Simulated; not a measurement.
# C8H16: one molecule under many settings

How do the results and run time of C8H16 respond when the settings are drawn wide?

Method: the settings change from run to run; program: unnamed code, Gaussian basis.

## (1) The molecule

The structure was relaxed beforehand with PBE0-D4 in a triple-zeta def2 set.

SMILES `CCC1CCCCC1`, 24 atoms, charge 0, spin multiplicity 1.

Atoms are counted from 1 here; the program's logs count them from 0.

Bond lengths: C1–C2 1.519 Å, C1–H9 1.094 Å, C1–H10 1.092 Å, C1–H11 1.092 Å, C2–C3 1.529 Å, C2–H12 1.095 Å, C2–H13 1.096 Å, C3–C4 1.530 Å, C3–C8 1.530 Å, C3–H14 1.098 Å, C4–C5 1.523 Å, C4–H15 1.097 Å, C4–H16 1.093 Å, C5–C6 1.523 Å, C5–H17 1.096 Å, C5–H18 1.094 Å, C6–C7 1.523 Å, C6–H19 1.094 Å and more. Angles: C2–C1–H9 111.1°, C2–C1–H10 112.0°, C2–C1–H11 111.1°, H9–C1–H10 107.5°, H9–C1–H11 107.7°, H10–C1–H11 107.3°, C1–C2–C3 114.2°, C1–C2–H12 109.3°, C1–C2–H13 109.1°, C3–C2–H12 110.4°, C3–C2–H13 107.8°, H12–C2–H13 105.7°, C2–C3–C4 113.5°, C2–C3–C8 111.6°, C2–C3–H14 106.6°, C4–C3–C8 109.4°, C4–C3–H14 107.6°, C8–C3–H14 107.7° and more.

Coordinates:

```xyz
24

C     2.6032    0.9713   -0.1438
C     1.5601    0.0929    0.5261
C     0.6024   -0.5960   -0.4467
C    -0.2454    0.3810   -1.2646
C    -1.3020    1.0857   -0.4235
C    -2.1978    0.0801    0.2873
C    -1.3801   -0.8995    1.1181
C    -0.3154   -1.5872    0.2716
H     3.1649    0.4107   -0.8970
H     2.1529    1.8325   -0.6427
H     3.3199    1.3569    0.5851
H     1.0007    0.6881    1.2547
H     2.0672   -0.6862    1.1067
H     1.2248   -1.1654   -1.1496
H    -0.7499   -0.1829   -2.0588
H     0.3911    1.1125   -1.7701
H    -0.8194    1.7319    0.3192
H    -1.9018    1.7460   -1.0572
H    -2.9293    0.5964    0.9163
H    -2.7711   -0.4790   -0.4635
H    -0.9073   -0.3642    1.9494
H    -2.0347   -1.6496    1.5722
H     0.2820   -2.2649    0.8906
H    -0.8151   -2.2110   -0.4797
```

## (2) B3LYP5/def2-TZVPD

This run has multiplicity 3, atoms shaken by 0.03 Å.

The input, in.yaml:

```yaml
crystal:
  periodic: [false, false, false]
  atoms:
    - {symbol: C, position_ang: [2.604752, 0.970612, -0.165835]}
    - {symbol: C, position_ang: [1.581440, 0.104429, 0.493927]}
    - {symbol: C, position_ang: [0.611317, -0.523575, -0.406337]}
    - {symbol: C, position_ang: [-0.237407, 0.355285, -1.261676]}
    - {symbol: C, position_ang: [-1.367978, 1.110848, -0.424960]}
    - {symbol: C, position_ang: [-2.244505, 0.077406, 0.296351]}
    - {symbol: C, position_ang: [-1.375681, -0.920655, 1.090542]}
    - {symbol: C, position_ang: [-0.315812, -1.588191, 0.296700]}
    - {symbol: H, position_ang: [3.111912, 0.401486, -0.934523]}
    - {symbol: H, position_ang: [2.123439, 1.817836, -0.664355]}
    - {symbol: H, position_ang: [3.356162, 1.345729, 0.577811]}
    - {symbol: H, position_ang: [1.029896, 0.721955, 1.267537]}
    - {symbol: H, position_ang: [2.064752, -0.691425, 1.075032]}
    - {symbol: H, position_ang: [1.223015, -1.175988, -1.107509]}
    - {symbol: H, position_ang: [-0.725062, -0.162284, -2.084963]}
    - {symbol: H, position_ang: [0.443931, 1.118221, -1.758904]}
    - {symbol: H, position_ang: [-0.836956, 1.750561, 0.307992]}
    - {symbol: H, position_ang: [-1.917309, 1.740041, -1.067802]}
    - {symbol: H, position_ang: [-2.987610, 0.616518, 0.875494]}
    - {symbol: H, position_ang: [-2.791453, -0.518426, -0.435276]}
    - {symbol: H, position_ang: [-0.936793, -0.328602, 2.031410]}
    - {symbol: H, position_ang: [-2.013394, -1.680244, 1.553481]}
    - {symbol: H, position_ang: [0.251534, -2.310996, 0.898188]}
    - {symbol: H, position_ang: [-0.793203, -2.164472, -0.508254]}
basis:
  gaussian: {orbitals: def2-TZVPD}
magnetization: {spin_polarized: true, initial_magnetization: 2}
hamiltonian: {xc: {name: B3LYP5}}
output: {forces: true}
```

On the command line:

```bash
$ dft run in.yaml --threads 4 --pin off --events-out ev --progress --plain --max-ram 66560MiB --backend cuda --devices 0, --max-vram 37GiB
```

What it wrote, shortened:

```text
Functional definition: B3LYP5
  name "B3LYP5"
  cite "Stephens, Devlin, Chabalowski & Frisch, J. Phys. Chem. 98, 11623 (1994) doi:10.1021/j100096a001"
  cite "Becke, Phys. Rev. A 38, 3098 (1988) doi:10.1103/PhysRevA.38.3098"
  cite "Lee, Yang & Parr, Phys. Rev. B 37, 785 (1988) doi:10.1103/PhysRevB.37.785"
  cite "Vosko, Wilk & Nusair, Can. J. Phys. 58, 1200 (1980) doi:10.1139/p80-159"
[...]
2208 factors; their error is unknown
[...]
mean field -8547.40983595 eV, -314.1115178285 hartree, gradient 1.4e-5 eV, S^2 2.002774; 10 other end points of the search recorded, 0 dependent functions left out
[...]
reference -8547.41017344 eV, -314.1115302313 hartree; 33, 31 occupied and 407, 409 virtual orbitals, 2208 factors
Total energy: -8547.41017344 eV, -314.1115302313 hartree
Atom 0 at     2.604752     0.970612    -0.165835 Å, force     1.095295     1.007819     0.101256 eV/Å
Atom 1 at     1.581440     0.104429     0.493927 Å, force    -0.498744     0.353355     2.241837 eV/Å
Atom 2 at     0.611317    -0.523575    -0.406337 Å, force    -1.090063     0.810107    -0.736998 eV/Å
Atom 3 at    -0.237407     0.355285    -1.261676 Å, force     0.479449     0.161017     0.311636 eV/Å
Atom 4 at    -1.367978     1.110848    -0.424960 Å, force     1.569712     0.004874     1.010132 eV/Å
Atom 5 at    -2.244505     0.077406     0.296351 Å, force     1.117576    -1.667341    -0.736802 eV/Å
[...]
Atom 8 at     3.111912     0.401486    -0.934523 Å, force     0.382494    -0.121906    -0.185422 eV/Å
Atom 9 at     2.123439     1.817836    -0.664355 Å, force     0.145710     0.116947     0.137918 eV/Å
Atom 10 at     3.356162     1.345729     0.577811 Å, force    -0.616187    -0.261867    -0.668388 eV/Å
Atom 11 at     1.029896     0.721955     1.267537 Å, force     0.490788    -0.413236    -0.681758 eV/Å
Atom 12 at     2.064752    -0.691425     1.075032 Å, force     0.133660    -0.006980    -0.120796 eV/Å
Atom 13 at     1.223015    -1.175988    -1.107509 Å, force    -0.135525    -0.753257     0.041898 eV/Å
Atom 14 at    -0.725062    -0.162284    -2.084963 Å, force    -0.177119    -0.504687     0.046717 eV/Å
Atom 15 at     0.443931     1.118221    -1.758904 Å, force    -0.685285     0.021841     0.607444 eV/Å
Atom 16 at    -0.836956     1.750561     0.307992 Å, force    -0.233760    -0.179218    -0.392735 eV/Å
Atom 17 at    -1.917309     1.740041    -1.067802 Å, force    -0.958176     0.839393    -0.799280 eV/Å
Atom 18 at    -2.987610     0.616518     0.875494 Å, force    -0.212833     0.355327     0.458158 eV/Å
Atom 19 at    -2.791453    -0.518426    -0.435276 Å, force    -0.234383     0.071255    -0.158472 eV/Å
Atom 20 at    -0.936793    -0.328602     2.031410 Å, force    -0.628458    -1.279368    -1.920261 eV/Å
Atom 21 at    -2.013394    -1.680244     1.553481 Å, force    -0.240413    -0.660006    -0.170489 eV/Å
Atom 22 at     0.251534    -2.310996     0.898188 Å, force     0.370799     0.213308    -0.114978 eV/Å
Atom 23 at    -0.793203    -2.164472    -0.508254 Å, force     0.091143    -0.026426     0.085124 eV/Å
Dipole moment:    -0.135209     0.425074     0.468580 e Å
```

It took 33 s on 1 × H100 (card shared with other runs) with 4 threads of AMD EPYC 7R13, shared host.

Largest force 4.637 eV/Å, dipole 3.11 D, ⟨S²⟩ 2.003.

## (3) wB97/def2-mTZVPP

Options: charge -1, multiplicity 2, restricted open-shell orbitals, density fitting with def2-universal-jkfit.

The input, in.yaml:

```yaml
crystal:
  periodic: [false, false, false]
  atoms:
    - {symbol: C, position_ang: [2.603218, 0.971319, -0.143788]}
    - {symbol: C, position_ang: [1.560138, 0.092935, 0.526084]}
    - {symbol: C, position_ang: [0.602441, -0.596004, -0.446750]}
    - {symbol: C, position_ang: [-0.245372, 0.381019, -1.264602]}
    - {symbol: C, position_ang: [-1.302012, 1.085691, -0.423522]}
    - {symbol: C, position_ang: [-2.197759, 0.080127, 0.287312]}
    - {symbol: C, position_ang: [-1.380114, -0.899541, 1.118086]}
    - {symbol: C, position_ang: [-0.315439, -1.587182, 0.271635]}
    - {symbol: H, position_ang: [3.164932, 0.410692, -0.896979]}
    - {symbol: H, position_ang: [2.152866, 1.832508, -0.642674]}
    - {symbol: H, position_ang: [3.319860, 1.356901, 0.585090]}
    - {symbol: H, position_ang: [1.000733, 0.688085, 1.254652]}
    - {symbol: H, position_ang: [2.067232, -0.686219, 1.106721]}
    - {symbol: H, position_ang: [1.224828, -1.165423, -1.149593]}
    - {symbol: H, position_ang: [-0.749902, -0.182877, -2.058837]}
    - {symbol: H, position_ang: [0.391091, 1.112510, -1.770137]}
    - {symbol: H, position_ang: [-0.819410, 1.731879, 0.319195]}
    - {symbol: H, position_ang: [-1.901811, 1.745991, -1.057167]}
    - {symbol: H, position_ang: [-2.929292, 0.596411, 0.916316]}
    - {symbol: H, position_ang: [-2.771069, -0.479005, -0.463507]}
    - {symbol: H, position_ang: [-0.907309, -0.364246, 1.949421]}
    - {symbol: H, position_ang: [-2.034731, -1.649615, 1.572199]}
    - {symbol: H, position_ang: [0.282018, -2.264939, 0.890554]}
    - {symbol: H, position_ang: [-0.815126, -2.211008, -0.479749]}
basis:
  gaussian: {orbitals: def2-mTZVPP, fitting: {mean_field: def2-universal-jkfit}}
total_charge: -1
magnetization: {spin_polarized: false, initial_magnetization: 1}
hamiltonian: {xc: {name: wB97}}
```

On the command line:

```bash
$ dft run in.yaml --threads 4 --pin off --events-out ev --progress --plain --max-ram 66560MiB --backend cpu
```

What it wrote, shortened:

```text
Functional definition: wB97
  name "wB97"
  cite "Chai & Head-Gordon, J. Chem. Phys. 128, 084106 (2008) doi:10.1063/1.2834918"
  cite "Becke, J. Chem. Phys. 107, 8554 (1997) doi:10.1063/1.475007"
[...]
  # The coefficients of nought are those of the uniform gas.
[...]
      + integral(e_c_pw_opposite_spin*poly(b97_u_opposite, 1, cos1, cos2, cos3, cos4))
888 factors; integrals over basis functions are off by at most 2.1e-1 eV
888 factors; integrals over basis functions are off by at most 6.0e-7 eV
[...]
mean field -8554.43790935 eV, -314.3697947623 hartree, gradient 2.1e-5 eV, S^2 0.750000; 6 other end points of the search recorded, 0 dependent functions left out
reference -8554.43790183 eV, -314.3697944860 hartree; 33, 32 occupied and 199, 200 virtual orbitals, 888 factors
Total energy: -8554.43790183 eV, -314.3697944860 hartree
```

Wall time 27 s (4 threads of AMD EPYC 7R13, shared host).

## (4) CAM-B3LYP/def2-TZVP

Set apart from the defaults: atoms shaken by 0.08 Å, a point charge of -1.00 e beside it, D3(BJ) dispersion, high accuracy.

The input, in.yaml:

```yaml
crystal:
  periodic: [false, false, false]
  atoms:
    - {symbol: C, position_ang: [2.467676, 0.932823, -0.190704]}
    - {symbol: C, position_ang: [1.569453, 0.000377, 0.598311]}
    - {symbol: C, position_ang: [0.640246, -0.616173, -0.479719]}
    - {symbol: C, position_ang: [-0.120660, 0.342527, -1.180897]}
    - {symbol: C, position_ang: [-1.320091, 1.075991, -0.447930]}
    - {symbol: C, position_ang: [-2.256325, 0.163804, 0.061807]}
    - {symbol: C, position_ang: [-1.351141, -0.882932, 1.039618]}
    - {symbol: C, position_ang: [-0.403044, -1.578918, 0.224527]}
    - {symbol: H, position_ang: [3.173042, 0.402727, -0.979144]}
    - {symbol: H, position_ang: [2.244206, 1.936496, -0.679483]}
    - {symbol: H, position_ang: [3.377606, 1.448181, 0.537227]}
    - {symbol: H, position_ang: [1.016787, 0.629208, 1.370156]}
    - {symbol: H, position_ang: [1.926361, -0.645217, 1.068066]}
    - {symbol: H, position_ang: [1.291874, -1.168723, -1.157366]}
    - {symbol: H, position_ang: [-0.655340, -0.143309, -2.084394]}
    - {symbol: H, position_ang: [0.399337, 0.973610, -1.893530]}
    - {symbol: H, position_ang: [-0.722817, 1.831090, 0.298879]}
    - {symbol: H, position_ang: [-1.934849, 1.797617, -0.987557]}
    - {symbol: H, position_ang: [-2.985317, 0.649778, 0.937299]}
    - {symbol: H, position_ang: [-2.779155, -0.463056, -0.429401]}
    - {symbol: H, position_ang: [-0.972714, -0.195257, 1.975207]}
    - {symbol: H, position_ang: [-2.042011, -1.716158, 1.551916]}
    - {symbol: H, position_ang: [0.245253, -2.291650, 0.948931]}
    - {symbol: H, position_ang: [-0.852526, -2.161421, -0.522009]}
basis:
  gaussian: {orbitals: def2-TZVP, point_charges: [{charge: -1.00, position_ang: [7.732, 0.919, 0.177]}]}
hamiltonian: {xc: {name: CAM-B3LYP}, dispersion: d3bj}
accuracy: high
output: {forces: true}
```

On the command line:

```bash
$ dft run in.yaml --threads 4 --pin off --events-out ev --progress --plain --max-ram 66560MiB --backend cuda --devices 0, --max-vram 37GiB
```

What it wrote, shortened:

```text
Functional definition: CAM-B3LYP
  name "CAM-B3LYP"
  cite "Yanai, Tew & Handy, Chem. Phys. Lett. 393, 51 (2004) doi:10.1016/j.cplett.2004.06.011"
  cite "Iikura, Tsuneda, Yanai & Hirao, J. Chem. Phys. 115, 3540 (2001) doi:10.1063/1.1383587"
  cite "Becke, Phys. Rev. A 38, 3098 (1988) doi:10.1103/PhysRevA.38.3098"
  cite "Lee, Yang & Parr, Phys. Rev. B 37, 785 (1988) doi:10.1103/PhysRevB.37.785"
  cite "Vosko, Wilk & Nusair, Can. J. Phys. 58, 1200 (1980) doi:10.1139/p80-159"
[...]
  # Exact exchange under (alpha + beta erf(omega r))/r, Becke's under what is left of 1/r.
[...]
6694 factors; integrals over basis functions are off by at most 3.3e-8 eV
823 factors; integrals over basis functions are off by at most 2.6e-9 eV
[...]
mean field -8550.17261800 eV, -314.2130481964 hartree, gradient 7.1e-8 eV, S^2 0.000000; 0 other end points of the search recorded, 0 dependent functions left out
[...]
Atom 14 at    -0.655340    -0.143309    -2.084394 Å, force     0.270328    -0.356219     1.367006 eV/Å
Atom 15 at     0.399337     0.973610    -1.893530 Å, force     0.792712     0.937138     0.925125 eV/Å
Atom 16 at    -0.722817     1.831090     0.298879 Å, force    -1.932945    -2.070891    -0.872825 eV/Å
Atom 17 at    -1.934849     1.797617    -0.987557 Å, force     0.841558     0.193336    -1.167964 eV/Å
Atom 18 at    -2.985317     0.649778     0.937299 Å, force     1.487838    -0.914383    -2.568181 eV/Å
Atom 19 at    -2.779155    -0.463056    -0.429401 Å, force    -3.617355    -3.670815    -4.554422 eV/Å
Atom 20 at    -0.972714    -0.195257     1.975207 Å, force    -0.462108    -1.900713    -2.484558 eV/Å
Atom 21 at    -2.042011    -1.716158     1.551916 Å, force     1.091792     1.990484    -1.027916 eV/Å
Atom 22 at     0.245253    -2.291650     0.948931 Å, force    -1.399923     1.145589    -1.756000 eV/Å
Atom 23 at    -0.852526    -2.161421    -0.522009 Å, force    -0.847736    -1.030919    -0.927691 eV/Å
Dipole moment:     0.275360     0.012755    -0.072228 e Å
```

It took 14 s on 1 × H100 (card shared with other runs) with 4 threads of AMD EPYC 7R13, shared host; peak host memory 1.6 GiB.

Largest force 15.846 eV/Å, dipole 1.37 D.

## (5) wB97M-V/cc-pVDZ

This run has charge +1, multiplicity 2, atoms shaken by 0.03 Å.

The input, in.yaml:

```yaml
crystal:
  periodic: [false, false, false]
  atoms:
    - {symbol: C, position_ang: [2.599194, 0.981430, -0.120658]}
    - {symbol: C, position_ang: [1.557174, 0.036491, 0.515283]}
    - {symbol: C, position_ang: [0.644967, -0.517851, -0.452902]}
    - {symbol: C, position_ang: [-0.322215, 0.358656, -1.262298]}
    - {symbol: C, position_ang: [-1.317869, 1.046026, -0.464925]}
    - {symbol: C, position_ang: [-2.265103, 0.110276, 0.293323]}
    - {symbol: C, position_ang: [-1.437386, -0.877972, 1.091136]}
    - {symbol: C, position_ang: [-0.315535, -1.554169, 0.292791]}
    - {symbol: H, position_ang: [3.165265, 0.450638, -0.921805]}
    - {symbol: H, position_ang: [2.115374, 1.807046, -0.625360]}
    - {symbol: H, position_ang: [3.323450, 1.369917, 0.564955]}
    - {symbol: H, position_ang: [1.008370, 0.692310, 1.254594]}
    - {symbol: H, position_ang: [2.032310, -0.695164, 1.128185]}
    - {symbol: H, position_ang: [1.255347, -1.165536, -1.157295]}
    - {symbol: H, position_ang: [-0.847920, -0.150913, -2.034787]}
    - {symbol: H, position_ang: [0.384664, 1.126816, -1.848339]}
    - {symbol: H, position_ang: [-0.820716, 1.727303, 0.361986]}
    - {symbol: H, position_ang: [-1.933913, 1.758930, -1.071740]}
    - {symbol: H, position_ang: [-2.948503, 0.554126, 0.893763]}
    - {symbol: H, position_ang: [-2.769804, -0.406162, -0.518920]}
    - {symbol: H, position_ang: [-0.916178, -0.379014, 1.927534]}
    - {symbol: H, position_ang: [-2.015263, -1.625017, 1.539288]}
    - {symbol: H, position_ang: [0.253624, -2.332949, 0.857484]}
    - {symbol: H, position_ang: [-0.776848, -2.173396, -0.478164]}
basis:
  gaussian: {orbitals: cc-pVDZ}
total_charge: 1
magnetization: {spin_polarized: true, initial_magnetization: 1}
hamiltonian: {xc: {name: wB97M-V}}
output: {forces: true}
```

On the command line:

```bash
$ dft run in.yaml --threads 4 --pin off --events-out ev --progress --plain --max-ram 66560MiB --backend cpu
```

What it wrote:

```text
Functional definition: wB97M-V
  name "wB97M-V"
  cite "Mardirossian & Head-Gordon, J. Chem. Phys. 144, 214110 (2016) doi:10.1063/1.4952647"
  cite "Becke, J. Chem. Phys. 107, 8554 (1997) doi:10.1063/1.475007"
  cite "Vydrov & Van Voorhis, J. Chem. Phys. 133, 244103 (2010) doi:10.1063/1.3521275"
  # Of w^i u^j: cxij and so on, Table III.
  parameter omega = 0.3/bohr
  parameter cx = 0.15
  parameter cx01 = 1.007
  parameter cx10 = 0.259
  parameter css00 = 0.443
  parameter css04 = -1.437
  parameter css10 = -4.535
  parameter css20 = -3.390
  parameter css43 = 4.278
  parameter cos00 = 1.000
  parameter cos10 = 1.358
  parameter cos20 = 2.924
  parameter cos21 = -8.812
  parameter cos60 = -1.390
  parameter cos61 = 9.142
  parameter b = 6.0
  parameter c = 0.01
  gx(w, u) = 1 - cx + cx01*u + cx10*w
  gss(w, u) = css00 + css04*u^4 + css10*w + css20*w^2 + css43*w^4*u^3
  gos(w, u) = cos00 + cos10*w + (cos20 + cos21*u)*w^2 + (cos60 + cos61*u)*w^6
  exchange = spin_sum(e_x_unif_sr(omega)*gx(b97_w, b97_u_x)) + cx*exact_x_sr(omega) + exact_x_lr(omega)
  correlation = spin_sum(e_c_pw_mod_same_spin*gss(b97_w, b97_u_same))
      + integral(e_c_pw_mod_opposite_spin*gos(b97_w_opposite, b97_u_opposite)) + vv10(b, c)
1736 factors; integrals over basis functions are off by at most 7.6e-4 eV
629 factors; integrals over basis functions are off by at most 4.2e-6 eV
mean field evaluation 1: about -8532.1235 eV, gradient 4.4e1 eV
mean field evaluation 2: about -8535.6812 eV, gradient 3.6e1 eV
mean field evaluation 4: about -8541.8973 eV, gradient 1.7e0 eV
mean field evaluation 8: about -8542.2683 eV, gradient 5.4e-1 eV
mean field evaluation 16: about -8542.3379 eV, gradient 1.2e-1 eV
mean field evaluation 32: about -8542.3410 eV, gradient 1.3e-3 eV
mean field evaluation 64: about -8542.3191 eV, gradient 1.5e0 eV
mean field -8542.34096213 eV, -313.9252401515 hartree, gradient 2.7e-6 eV, S^2 0.752981; 6 other end points of the search recorded, 0 dependent functions left out
the calculation of the forces begins
reference -8542.34101393 eV, -313.9252420554 hartree; 32, 31 occupied and 160, 161 virtual orbitals, 1736 factors
Total energy: -8542.34101393 eV, -313.9252420554 hartree
Atom 0 at     2.599194     0.981430    -0.120658 Å, force     0.294698    -1.449506    -1.481426 eV/Å
Atom 1 at     1.557174     0.036491     0.515283 Å, force    -0.060289     3.746698     1.750256 eV/Å
Atom 2 at     0.644967    -0.517851    -0.452902 Å, force     1.192054    -1.666863    -2.433395 eV/Å
Atom 3 at    -0.322215     0.358656    -1.262298 Å, force     1.134873     0.808936    -0.091361 eV/Å
Atom 4 at    -1.317869     1.046026    -0.464925 Å, force     0.595019     3.813109     2.739963 eV/Å
Atom 5 at    -2.265103     0.110276     0.293323 Å, force     2.018556    -2.779179    -2.269748 eV/Å
Atom 6 at    -1.437386    -0.877972     1.091136 Å, force     3.555579     1.893625    -0.920686 eV/Å
Atom 7 at    -0.315535    -1.554169     0.292791 Å, force    -2.795537    -1.502113     0.545460 eV/Å
Atom 8 at     3.165265     0.450638    -0.921805 Å, force    -0.115674     0.142012     0.341445 eV/Å
Atom 9 at     2.115374     1.807046    -0.625360 Å, force    -0.483726     0.579597    -0.137919 eV/Å
Atom 10 at     3.323450     1.369917     0.564955 Å, force     0.459855     0.207036     0.871851 eV/Å
Atom 11 at     1.008370     0.692310     1.254594 Å, force     0.168433    -0.656176    -0.370708 eV/Å
Atom 12 at     2.032310    -0.695164     1.128185 Å, force     0.714001    -1.037443     0.409564 eV/Å
Atom 13 at     1.255347    -1.165536    -1.157295 Å, force    -0.609738     0.642408     0.377056 eV/Å
Atom 14 at    -0.847920    -0.150913    -2.034787 Å, force    -0.175585    -1.011665    -1.141301 eV/Å
Atom 15 at     0.384664     1.126816    -1.848339 Å, force    -0.650770    -1.159057     1.022654 eV/Å
Atom 16 at    -0.820716     1.727303     0.361986 Å, force    -0.648578    -1.056059    -1.490075 eV/Å
Atom 17 at    -1.933913     1.758930    -1.071740 Å, force     0.124080    -0.533887     0.127009 eV/Å
Atom 18 at    -2.948503     0.554126     0.893763 Å, force    -2.356626     2.020802     1.915318 eV/Å
Atom 19 at    -2.769804    -0.406162    -0.518920 Å, force    -0.676826    -0.505551    -0.116757 eV/Å
Atom 20 at    -0.916178    -0.379014     1.927534 Å, force    -0.409534     0.167620     0.203998 eV/Å
Atom 21 at    -2.015263    -1.625017     1.539288 Å, force    -1.565028    -1.783202     0.787837 eV/Å
Atom 22 at     0.253624    -2.332949     0.857484 Å, force     0.430902     1.028963     0.032080 eV/Å
Atom 23 at    -0.776848    -2.173396    -0.478164 Å, force    -0.140138     0.089896    -0.671114 eV/Å
Dipole moment:    -0.113687    -0.124934    -0.135322 e Å
```

It took 49 s on 4 threads of AMD EPYC 7R13, shared host.

Largest force 4.733 eV/Å, ⟨S²⟩ 0.753.

(Part 1 of 2 ends here.)
